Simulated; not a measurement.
# CO on a TiAl(101) slab cut from the P4/mmm phase: a line through a two-coordinate scan

Method: DFT PBE, scalar-relativistic, plane waves, PAW.

### 1 The starting structure

Symmetry: P1, No. 1, triclinic system. The conventional cell has a = 4.958 Å, b = 5.644 Å, c = 22.687 Å, α = 90.00°, β = 90.00°, γ = 90.00°. Ti (site symmetry 1) is surrounded by 3 Ti at 2.78 to 2.82 Å and 6 Al at 2.84 to 2.85 Å. Al (site symmetry 1) is surrounded by 3 Al at 2.77 to 2.82 Å and 6 Ti at 2.85 to 2.86 Å. Around Ti (site symmetry 1) lie 4 Ti at 2.74 to 2.82 Å and 8 Al at 2.84 to 2.91 Å. Al (site symmetry 1) has 4 Al at 2.77 to 2.87 Å and 8 Ti at 2.80 to 2.86 Å as nearest neighbours.

Coordinates:

```cif
data_structure
_symmetry_space_group_name_H-M 'P 1'
_symmetry_Int_Tables_number 1
_cell_length_a 5.6442
_cell_length_b 4.9582
_cell_length_c 22.6873
_cell_angle_alpha 90.000
_cell_angle_beta 90.000
_cell_angle_gamma 90.000
_cell_volume 634.91
loop_
_atom_site_label
_atom_site_type_symbol
_atom_site_fract_x
_atom_site_fract_y
_atom_site_fract_z
_atom_site_occupancy
Ti1 Ti 0.00000 0.32396 0.17631 1
Ti2 Ti 0.50000 0.32396 0.17631 1
Al1 Al 0.25000 0.82396 0.17631 1
Al2 Al 0.75000 0.82396 0.17631 1
Ti3 Ti 0.00000 0.63771 0.27794 1
Ti4 Ti 0.50000 0.63771 0.27794 1
Al3 Al 0.25000 0.14022 0.27702 1
Al4 Al 0.75000 0.14022 0.27702 1
Ti5 Ti 0.00000 0.95957 0.37601 1
Ti6 Ti 0.50000 0.95957 0.37601 1
Al5 Al 0.25000 0.45661 0.38292 1
Al6 Al 0.75000 0.45661 0.38292 1
C1 C 0.25000 0.45661 0.45697 1
O1 O 0.30083 0.55827 0.50125 1
```

This is the start of the line's first point, built on a substrate relaxed beforehand with the same method.

### 2 Plan of the line

Atoms count from 1 in the order of the input.

CO stands on one site of a rigid substrate while its tilt and height are varied at a fixed bond length.

- tilt of the C13-O14 axis from the surface normal: 7 values from 0 to 90 °
- height of C13 above the plane of Al11: 6 values from 1.68 to 3.23 Å

Nothing else is relaxed. Points are written as (first, second).

### 3 The run at (30°, 1.68 Å)

The cell repeats along c, and a dipole correction in the vacuum removes the field between the copies.

File input.yaml:

```yaml
crystal:
  lattice:
    - [5.6441828185, 0.0, 0.0]
    - [0.0, 4.9582470464, 0.0]
    - [0.0, 0.0, 22.6873157978]
  atoms:
    - { symbol: Ti, position: [0.0, 0.3239558521, 0.1763099714] }
    - { symbol: Ti, position: [0.5, 0.3239558521, 0.1763099714] }
    - { symbol: Al, position: [0.25, 0.8239558521, 0.1763099714] }
    - { symbol: Al, position: [0.75, 0.8239558521, 0.1763099714] }
    - { symbol: Ti, position: [0.0, 0.6377058016, 0.2779398612] }
    - { symbol: Ti, position: [0.5, 0.6377058016, 0.2779398612] }
    - { symbol: Al, position: [0.25, 0.1402178082, 0.2770225335] }
    - { symbol: Al, position: [0.75, 0.1402178082, 0.2770225335] }
    - { symbol: Ti, position: [0.0, 0.9595688129, 0.3760110215] }
    - { symbol: Ti, position: [0.5, 0.9595688129, 0.3760110215] }
    - { symbol: Al, position: [0.25, 0.456610508, 0.3829151] }
    - { symbol: Al, position: [0.75, 0.456610508, 0.3829151] }
    - { symbol: C, position: [0.25, 0.456610508, 0.456965288] }
    - { symbol: O, position: [0.3008315186, 0.5582735452, 0.5012450731] }
basis:
  ecutwfc: 420
kpoints:
  mp_grid: { grid: [5, 6, 1] }
hamiltonian:
  xc: pbe
scf:
  occupations: { method: gaussian, width: 0.1 }
output:
  forces: true
  eigenvalues: true
efield:
  axis: 3
  dipole_correction: true
  ramp_width: 0.04
```

Started as:

```sh
dft run input.yaml --threads 4 --pin off --max-ram 12288MiB --backend cpu --events-out ev --progress --plain --runs-dir out
```

Q: Estimate wall time and peak memory on 4 threads of Arm Neoverse V2, shared host.

About 13 s, with a peak of 1.4 GiB.
